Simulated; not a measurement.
# Cu: scans of the energy surface, part 2 of 2

This session takes Cu and sets out to get the zone-centre phonons and trace the energy along mode 4.

DFT r2SCAN, scalar-relativistic, plane waves, PAW. The steps go on from the part before.

## (8) x = 0.075 Å

File input.yaml:

```yaml
crystal:
  lattice:
    - [1.44279332, -1.44279332, -1.37608145]
    - [1.44279332, 1.44279332, -1.37608145]
    - [2.88558664, 0.0, 2.7521629]
  atoms:
    - { symbol: Cu, position: [0.0188063147, 0.0188063147, 4.04572e-05] }
    - { symbol: Cu, position: [0.4811936853, 0.4811936853, 0.4999595428] }
basis:
  ecutwfc: 500
kpoints:
  mp_grid: { grid: [20, 20, 12] }
hamiltonian:
  xc: r2scan
scf:
  occupations: { method: gaussian, width: 0.15 }
output:
  forces: true
  stress: true
  eigenvalues: true
  write_density: true
  write_potential: true
  elf: true
  volumetric_format: npy
```

The run is started by

```console
$ dft run input.yaml --threads 2 --pin off --max-ram 5120MiB --backend cpu --events-out ev --progress --plain --runs-dir out
```

The log of the run:

```text
Warning: RAYON_NUM_THREADS=2 ignored (pool sized by the plan → 2); use --threads N
Engine: dft, x86_64-unknown-linux-gnu
Pseudopotentials: kind: paw
Pseudopotential: Cu, paw, valence charge 19, recommended cutoff 500 eV (meta_gga), Cu.paw
Functional definition: r2SCAN
  parameter k0 = 0.174
  parameter k1 = 0.065
  parameter a1 = 4.9479
  exchange = r2scan_x(k0 = k0, k1 = k1, a1 = a1)
  correlation = r2scan_c
Crystal: 2 atoms, lattice volume = 22.916 Å³
Basis set: ecut = 500 eV, 599 PW (Γ), exchange–correlation on 72×72×120 points (64 copies of the dense FFT grid, shifted against one another)
Bands: 23, of which v1, the nominal top of the filled ones, is band 19 counted from 1 (18 counted from 0)
Symmetry: 4 space group operations
Space group: C2/m (ITA 12), of the structure as read, at distance tolerance 2.8e-5 Å
k-points: 1272 of 4800
Non-local potential: Cu, projectors of the file, l = 0: 3, l = 1: 2, l = 2: 3, l = 3: 1
PAW form: soft (Blöchl's): semilocal exchange-correlation on the pseudo side does not see the compensation charge
PAW frozen core: Cu, regenerated for the run's functional (the file was generated under x = pbe(κ = 0.804, μ = 0.2195149727645171), c = pbe(β = 0.06672455060314922))
PAW one-centre angular grid: Cu, 590 points (default); XC on 160 Gauss nodes
Initial density: superposition of atomic densities (neutral atoms: chi_scale 0, normalization atom), corrected by the library's trained network
Initial wavefunctions: pseudopotential atomic-orbital guess
Functional: x = r2scan, c = r2scan; τ floored in thin density (d = 2e-4 eV/Å³)
SCF iter   1: F=—  HF=-13262.440118 eV  |F-HF|=—  |Δ(HF+E_count)|=         —  Δρ=3.96e-2  dr2=1.96e-1  dr2_τ=1.46e-3  ethr=1.77e-3  ⟨swp⟩=4.9  Hψ=106076  notcnv=0
preconditioner: auto → none  [metal: Δε(μ)=0.000 eV  Ē_g=11.617 eV  σ=0.150 eV  W_gap=0.00  n_scr=6 (ndim 8)  ℏωp=36.4 eV  f_vac=0.000  D(μ)=0.70/eV (n_scr^D=2)  sad-step TF]
SCF iter   2: F=—  HF=-13262.418040 eV  |F-HF|=—  |Δ(HF+E_count)|=   2.21e-2  Δρ=1.05e-2  dr2=8.73e-3  dr2_τ=2.31e-3  ethr=5.17e-4  ⟨swp⟩=2.0  Hψ=57189  notcnv=0  defer=182
SCF iter   3: F=—  HF=-13262.405662 eV  |F-HF|=—  |Δ(HF+E_count)|=   1.24e-2  Δρ=6.28e-3  dr2=5.97e-3  dr2_τ=4.82e-5  ethr=2.30e-5  ⟨swp⟩=2.0  Hψ=57953  notcnv=0  defer=182
SCF iter   4: F=—  HF=-13262.403877 eV  |F-HF|=—  |Δ(HF+E_count)|=   1.79e-3  Δρ=7.66e-4  dr2=3.58e-5  dr2_τ=4.00e-6  ethr=1.57e-5  ⟨swp⟩=2.1  Hψ=40105  notcnv=0  defer=182
SCF iter   5: F=—  HF=-13262.403978 eV  |F-HF|=—  |Δ(HF+E_count)|=   1.01e-4  Δρ=1.64e-4  dr2=2.00e-6  dr2_τ=1.24e-7  ethr=9.41e-8  ⟨swp⟩=2.0  Hψ=54398  notcnv=0  defer=182
SCF iter   6: F=—  HF=-13262.403986 eV  |F-HF|=—  |Δ(HF+E_count)|=   8.29e-6  Δρ=4.50e-5  dr2=6.85e-7  dr2_τ=2.65e-8  ethr=5.27e-9  ⟨swp⟩=2.0  Hψ=53369  notcnv=0  defer=182
SCF iter   7: F=-13262.403986 eV  HF=-13262.403986 eV  |F-HF|=1.55e-9  |Δ(HF+E_count)|=   5.59e-9  Δρ=1.70e-5  dr2=2.29e-8  dr2_τ=1.11e-9  ethr=2.63e-10  ⟨swp⟩=6.5  Hψ=192727  notcnv=0
SCF 1 converged in 7 iterations: F = -13262.403986 eV  dr2 = 2.29e-8
SCF converged after 7 iterations
Free energy (F): -13262.403986 eV
Harris-Foulkes:  -13262.403986 eV  (|F-HF|=1.55e-9)
Internal energy: -13262.396192 eV  (E = F + TS)
E sigma→0 (E₀):  -13262.400089 eV
Entropy (-TS):   -0.007794 eV (-3.897 meV/atom)
Fermi energy:    17.214067 eV
--- Per-component energies (eV) ---
  E_band       = -750.847413
  E_kinetic    = 600.021455
  E_local      = -8011.513069  (includes V_loc(G=0)·N_el)
  E_nonlocal   = 791.112980
  E_hartree    = 3541.968463
  E_xc         = -167.809538
  E_vxc        = -249.654427  (∫ρ·V_xc dr)
  E_paw        = -3356.519323  (= ΣΔE_a)
  E_vpaw       = -982.736370  (= ΣTr[D̂ρ^β])
  E_aug_tail   = 0.000310  (compensation charges beyond the density's cutoff)
  E_vtau       = 17.969628  (kinetic-family band-sum trace: ∫τ·v_τ [+ j·A + Jᵃ·Aᵃ] dr)
  E_ewald      = -6659.055253
  E_core_change = -0.602216  (= ΣΔE_core)
  E_smearing   = -0.007794  (= −TS)
  E_closure    = 0.000000  (closes the sum)
  Σ components = -13262.403986   (vs F -13262.403986, Δ=0.00e0)
--- Forces (eV/Å), atoms counted from 1 ---
  atom   1  Cu    -0.02733226     0.00000000     0.02953847
  atom   2  Cu     0.02733226     0.00000000    -0.02953847
  max |Σ_I F_I| component: 3.47e-18 eV/Å
--- Stress (GPa, compression-positive) ---
        0.397449       0.000000      -0.094005
        0.000000       0.026909       0.000000
       -0.094005       0.000000       0.797390
  P = ⅓ Tr σ = 0.4072 GPa (4.072 kbar)
--- Band table (eV; the first three rows and the last of 1272) ---
  k-point 0: bands = ["-99.3012", "-99.2832", "-55.1796", "-55.0960", "-55.0579", "-55.0559", "-55.0513", "-55.0505", "7.2506", "11.8529", "13.0880", "13.8123", "14.0077", "14.0259", "14.8494", "14.9645", "15.0630", "15.2098", "15.7714", "16.6226", "22.1555", "35.3186", "35.5313"]
  k-point 1: bands = ["-99.3009", "-99.2835", "-55.1774", "-55.0952", "-55.0579", "-55.0566", "-55.0528", "-55.0513", "7.3234", "11.8272", "13.0996", "13.8140", "14.0198", "14.0224", "14.8429", "14.9561", "15.0578", "15.2076", "15.7359", "16.2611", "22.6865", "35.4021", "35.6378"]
  k-point 2: bands = ["-99.3000", "-99.2844", "-55.1711", "-55.0930", "-55.0615", "-55.0578", "-55.0544", "-55.0536", "7.5400", "11.7277", "13.1341", "13.7984", "14.0103", "14.0759", "14.8226", "14.9243", "15.0494", "15.1983", "15.4958", "15.6330", "23.9888", "35.6510", "35.9529"]
  k-point 1271: bands = ["-99.2769", "-99.2760", "-55.1685", "-55.1673", "-55.1238", "-55.1227", "-55.1011", "-55.0959", "12.5536", "12.5979", "13.0608", "13.1008", "14.1423", "14.1701", "14.7087", "14.7237", "15.6984", "15.7260", "20.4691", "20.9250", "23.0831", "23.5941", "29.0064"]
```

It took 83 s on 2 threads of Intel Xeon at 2.50GHz (Skylake/Cascade Lake), shared host; peak memory 0.9 GiB.

Axes a, b and c in the maps are those of this run's conventional cell (a, b, c = 3.988, 2.886, 3.988 Å).

Density in a lattice plane of the grid's cell (edges 3.99 and 3.99 Å, at 0.000 of the third edge), which holds Cu.

Values in e/Å³, 12 rows by 12 columns:
```
25.95 14.57  2.53  0.38  0.22  0.20  0.19  0.19  0.20  0.28  1.21  8.50
 3.07  1.99  0.64  0.26  0.21  0.22  0.23  0.21  0.20  0.23  0.46  1.52
 0.41  0.34  0.25  0.22  0.25  0.34  0.41  0.32  0.24  0.20  0.24  0.32
 0.23  0.22  0.21  0.26  0.64  1.99  3.04  1.52  0.46  0.23  0.20  0.21
 0.19  0.20  0.22  0.39  2.52 14.62 25.58  8.54  1.20  0.28  0.20  0.19
 0.18  0.20  0.24  0.52  5.20 37.67 65.37 18.13  1.80  0.31  0.21  0.19
 0.19  0.20  0.24  0.43  2.99 16.00 24.73  7.46  1.02  0.26  0.20  0.19
 0.23  0.23  0.23  0.30  0.80  2.28  2.90  1.25  0.38  0.21  0.19  0.20
 0.40  0.37  0.29  0.25  0.29  0.37  0.40  0.29  0.21  0.18  0.21  0.29
 2.91  2.27  0.80  0.30  0.23  0.23  0.23  0.20  0.19  0.21  0.38  1.25
25.02 15.96  2.98  0.43  0.24  0.20  0.19  0.19  0.20  0.26  1.02  7.43
66.38 37.51  5.22  0.52  0.24  0.20  0.18  0.19  0.21  0.31  1.83 18.02
```
Columns run along the first of these edges and rows up along the second, over one cell in 12 and 12 even steps from the bottom left corner. Atoms in the plane (fractional): Cu at (0.02, 1.00), Cu at (0.48, 0.50).

ELF in the same plane.

Values, 12 rows by 12 columns:
```
0.63 0.46 0.22 0.16 0.25 0.29 0.27 0.28 0.27 0.18 0.18 0.35
0.23 0.21 0.17 0.19 0.27 0.27 0.25 0.26 0.28 0.21 0.16 0.19
0.16 0.16 0.20 0.25 0.20 0.16 0.16 0.16 0.21 0.26 0.21 0.16
0.25 0.27 0.27 0.19 0.17 0.21 0.23 0.19 0.16 0.21 0.28 0.26
0.27 0.29 0.25 0.16 0.22 0.46 0.63 0.35 0.18 0.18 0.27 0.28
0.25 0.28 0.24 0.16 0.29 0.74 0.92 0.51 0.20 0.17 0.26 0.26
0.27 0.29 0.25 0.16 0.23 0.49 0.62 0.33 0.18 0.18 0.27 0.27
0.25 0.27 0.27 0.19 0.18 0.21 0.23 0.19 0.16 0.22 0.27 0.26
0.16 0.16 0.19 0.24 0.19 0.16 0.16 0.17 0.21 0.26 0.21 0.17
0.23 0.21 0.18 0.19 0.27 0.27 0.25 0.26 0.27 0.22 0.16 0.19
0.62 0.49 0.23 0.16 0.25 0.29 0.27 0.27 0.27 0.18 0.18 0.33
0.92 0.75 0.29 0.16 0.24 0.28 0.25 0.26 0.26 0.17 0.20 0.52
```
Columns run along the first of these edges and rows up along the second, over one cell in 12 and 12 even steps from the bottom left corner. Atoms in the plane (fractional): Cu at (0.02, 1.00), Cu at (0.48, 0.50).

Both are smooth fields of the valence electrons: close to the nuclei they are not physical.

## (9) Point x = 0.263 Å

File input.yaml:

```yaml
crystal:
  lattice:
    - [1.44279332, -1.44279332, -1.37608145]
    - [1.44279332, 1.44279332, -1.37608145]
    - [2.88558664, 0.0, 2.7521629]
  atoms:
    - { symbol: Cu, position: [0.0658221014, 0.0658221014, 0.0001416003] }
    - { symbol: Cu, position: [0.4341778986, 0.4341778986, 0.4998583997] }
basis:
  ecutwfc: 500
kpoints:
  mp_grid: { grid: [20, 20, 12] }
hamiltonian:
  xc: r2scan
scf:
  occupations: { method: gaussian, width: 0.15 }
output:
  forces: true
  stress: true
  eigenvalues: true
```

The run is started by

```console
$ dft run input.yaml --threads 2 --pin off --max-ram 5120MiB --backend cpu --events-out ev --progress --plain --runs-dir out
```

The log of the run (excerpt; [...] marks lines left out):

```text
Warning: RAYON_NUM_THREADS=2 ignored (pool sized by the plan → 2); use --threads N
[...]
Pseudopotentials: kind: paw
Pseudopotential: Cu, paw, valence charge 19, recommended cutoff 500 eV (meta_gga), Cu.paw
Functional definition: r2SCAN
[...]
Crystal: 2 atoms, lattice volume = 22.916 Å³
Basis set: ecut = 500 eV, 599 PW (Γ), exchange–correlation on 72×72×120 points (64 copies of the dense FFT grid, shifted against one another)
Bands: 23, of which v1, the nominal top of the filled ones, is band 19 counted from 1 (18 counted from 0)
Symmetry: 4 space group operations
Space group: C2/m (ITA 12), of the structure as read, at distance tolerance 2.8e-5 Å
k-points: 1272 of 4800
[...]
SCF iter   1: F=—  HF=-13262.383089 eV  |F-HF|=—  |Δ(HF+E_count)|=         —  Δρ=3.97e-2  dr2=1.97e-1  dr2_τ=1.48e-3  ethr=1.77e-3  ⟨swp⟩=4.8  Hψ=105930  notcnv=0
[...]
SCF iter   7: F=-13262.347809 eV  HF=-13262.347809 eV  |F-HF|=1.29e-8  |Δ(HF+E_count)|=   8.38e-8  Δρ=1.62e-5  dr2=2.16e-8  dr2_τ=9.59e-10  ethr=2.63e-10  ⟨swp⟩=5.9  Hψ=128340  notcnv=0
[...]
SCF converged after 7 iterations
Free energy (F): -13262.347809 eV
[...]
E sigma→0 (E₀):  -13262.344564 eV
Entropy (-TS):   -0.006491 eV (-3.245 meV/atom)
Fermi energy:    17.222343 eV
[...]
--- Forces (eV/Å), atoms counted from 1 ---
  atom   1  Cu    -0.17254788     0.00000000     0.30553915
  atom   2  Cu     0.17254788     0.00000000    -0.30553915
[...]
--- Stress (GPa, compression-positive) ---
        2.948093       0.000000      -0.716329
        0.000000      -3.255351       0.000000
       -0.716328       0.000000       6.902906
  P = ⅓ Tr σ = 2.1985 GPa (21.985 kbar)
--- Band table (eV; the first three rows and the last of 1272) ---
  k-point 0: bands = ["-99.3017", "-99.2823", "-55.1915", "-55.0772", "-55.0720", "-55.0581", "-55.0530", "-55.0426", "7.2579", "11.8632", "13.1914", "13.7308", "14.1507", "14.2420", "14.6007", "14.8720", "14.9394", "15.3954", "15.4628", "16.6307", "22.1705", "35.9375", "36.0857"]
[...]
```

It took 70 s on 2 threads of Intel Xeon at 2.50GHz (Skylake/Cascade Lake), shared host; peak memory 0.91 GiB.

## (10) Point x = 0.188 Å

input.yaml, as its differences from that of step 9:

```diff
@@ -6,4 +6,4 @@
   atoms:
-    - { symbol: Cu, position: [0.0658221014, 0.0658221014, 0.0001416003] }
-    - { symbol: Cu, position: [0.4341778986, 0.4341778986, 0.4998583997] }
+    - { symbol: Cu, position: [0.0470157867, 0.0470157867, 0.0001011431] }
+    - { symbol: Cu, position: [0.4529842133, 0.4529842133, 0.4998988569] }
 basis:
```

The run is started by

```console
$ dft run input.yaml --threads 2 --pin off --max-ram 5120MiB --backend cpu --events-out ev --progress --plain --runs-dir out
```

The log of the run (excerpt; [...] marks lines left out):

```text
[...]
SCF converged after 7 iterations
Free energy (F): -13262.383730 eV
[...]
E sigma→0 (E₀):  -13262.380193 eV
Entropy (-TS):   -0.007074 eV (-3.537 meV/atom)
Fermi energy:    17.219366 eV
[...]
--- Forces (eV/Å), atoms counted from 1 ---
  atom   1  Cu    -0.08782855     0.00000000     0.13741402
  atom   2  Cu     0.08782855     0.00000000    -0.13741402
[...]
--- Stress (GPa, compression-positive) ---
        1.364487       0.000000      -0.546362
        0.000000      -1.452463       0.000000
       -0.546362       0.000000       3.622312
  P = ⅓ Tr σ = 1.1781 GPa (11.781 kbar)
--- Band table (eV; the first three rows and the last of 1272) ---
  k-point 0: bands = ["-99.2980", "-99.2797", "-55.1796", "-55.0811", "-55.0656", "-55.0546", "-55.0490", "-55.0434", "7.2538", "11.8581", "13.1398", "13.7933", "14.1036", "14.1233", "14.7173", "14.9235", "14.9863", "15.3024", "15.6263", "16.6254", "22.1622", "35.6064", "35.7979"]
[...]
```

It took 76 s on 2 threads of Intel Xeon at 2.50GHz (Skylake/Cascade Lake), shared host; peak memory 0.91 GiB.

## (11) At x = 0.113 Å

input.yaml, as its differences from that of step 10:

```diff
@@ -6,4 +6,4 @@
   atoms:
-    - { symbol: Cu, position: [0.0470157867, 0.0470157867, 0.0001011431] }
-    - { symbol: Cu, position: [0.4529842133, 0.4529842133, 0.4998988569] }
+    - { symbol: Cu, position: [0.028209472, 0.028209472, 6.06858e-05] }
+    - { symbol: Cu, position: [0.471790528, 0.471790528, 0.4999393142] }
 basis:
```

The run is started by

```console
$ dft run input.yaml --threads 2 --pin off --max-ram 5120MiB --backend cpu --events-out ev --progress --plain --runs-dir out
```

The log of the run (excerpt; [...] marks lines left out):

```text
[...]
SCF converged after 7 iterations
Free energy (F): -13262.399948 eV
[...]
E sigma→0 (E₀):  -13262.396033 eV
Entropy (-TS):   -0.007829 eV (-3.914 meV/atom)
Fermi energy:    17.213632 eV
[...]
--- Forces (eV/Å), atoms counted from 1 ---
  atom   1  Cu    -0.04379979     0.00000000     0.05373701
  atom   2  Cu     0.04379979     0.00000000    -0.05373701
[...]
--- Stress (GPa, compression-positive) ---
        0.604417       0.000000      -0.272433
        0.000000      -0.344097       0.000000
       -0.272434       0.000000       1.475251
  P = ⅓ Tr σ = 0.5785 GPa (5.785 kbar)
--- Band table (eV; the first three rows and the last of 1272) ---
  k-point 0: bands = ["-99.3001", "-99.2821", "-55.1789", "-55.0922", "-55.0596", "-55.0553", "-55.0504", "-55.0487", "7.2513", "11.8542", "13.1008", "13.8154", "14.0234", "14.0548", "14.8157", "14.9575", "15.0414", "15.2299", "15.7363", "16.6231", "22.1568", "35.3869", "35.5961"]
[...]
```

Run time: 79 s. Hardware: 2 threads of Intel Xeon at 2.50GHz (Skylake/Cascade Lake), shared host; peak memory 0.92 GiB.

## (12) Point x = 0.037 Å

input.yaml, as its differences from that of step 11:

```diff
@@ -6,4 +6,4 @@
   atoms:
-    - { symbol: Cu, position: [0.028209472, 0.028209472, 6.06858e-05] }
-    - { symbol: Cu, position: [0.471790528, 0.471790528, 0.4999393142] }
+    - { symbol: Cu, position: [0.0094031573, 0.0094031573, 2.02286e-05] }
+    - { symbol: Cu, position: [0.4905968427, 0.4905968427, 0.4999797714] }
 basis:
```

The run is started by

```console
$ dft run input.yaml --threads 2 --pin off --max-ram 5120MiB --backend cpu --events-out ev --progress --plain --runs-dir out
```

The log of the run (excerpt; [...] marks lines left out):

```text
[...]
SCF converged after 7 iterations
Free energy (F): -13262.406139 eV
[...]
E sigma→0 (E₀):  -13262.402274 eV
Entropy (-TS):   -0.007729 eV (-3.865 meV/atom)
Fermi energy:    17.215460 eV
[...]
--- Forces (eV/Å), atoms counted from 1 ---
  atom   1  Cu    -0.01298687     0.00000000     0.01271673
  atom   2  Cu     0.01298687     0.00000000    -0.01271673
[...]
--- Stress (GPa, compression-positive) ---
        0.279656       0.000000       0.050177
        0.000000       0.271582       0.000000
        0.050177       0.000000       0.384360
  P = ⅓ Tr σ = 0.3119 GPa (3.119 kbar)
--- Band table (eV; the first three rows and the last of 1272) ---
  k-point 0: bands = ["-99.3017", "-99.2837", "-55.1800", "-55.0981", "-55.0568", "-55.0563", "-55.0517", "-55.0515", "7.2503", "11.8521", "13.0803", "13.8070", "14.0020", "14.0070", "14.8703", "14.9667", "15.0773", "15.1999", "15.7928", "16.6224", "22.1548", "35.2778", "35.4920"]
[...]
```

Wall time 82 s (2 threads of Intel Xeon at 2.50GHz (Skylake/Cascade Lake), shared host); peak memory 0.92 GiB.

## (13) The scan collected

Collected from the runs (energy zero: the undisturbed cell):

| x (Å) | ΔE (meV/cell) | force along the mode (eV/Å) | pressure (GPa) |
| --- | --- | --- | --- |
| -0.300 | 88.6 | 0.919 | 2.9 |
| -0.150 | 13.3 | 0.211 | 0.8 |
| 0.000 | 0.0 | 0.000 | 0.3 |
| 0.037 | 0.7 | -0.036 | 0.3 |
| 0.075 | 2.8 | -0.080 | 0.4 |
| 0.113 | 6.9 | -0.137 | 0.6 |
| 0.188 | 23.1 | -0.317 | 1.2 |
| 0.225 | 37.7 | -0.472 | 1.6 |
| 0.263 | 59.0 | -0.671 | 2.2 |

Not run, since symmetry makes them alike: 0.300 repeats -0.300, -0.225 repeats 0.225, 0.150 repeats -0.150, -0.075 repeats 0.075. Energy, pressure and gap are the same there.

## (14) Outcome

What follows sums up all 2 parts.

```
                                                               quantity                 value
                                                                  modes  6 from 0 to 260 cm⁻¹
                   harmonic wavenumber of the mode (frozen normal mode)               45 cm⁻¹
the same from the force at an amplitude of 0.037 Å (frozen normal mode)               46 cm⁻¹
```

**Reading.** Normal modes: no mode of this cell is imaginary beyond 10 cm⁻¹; other wave vectors were not probed. Frozen normal mode: the force at the smallest amplitude gives 46 cm⁻¹ against 45 cm⁻¹ from the phonon run, so the curve is close to a parabola there. The undisturbed cell stays the lowest of the sampled points.
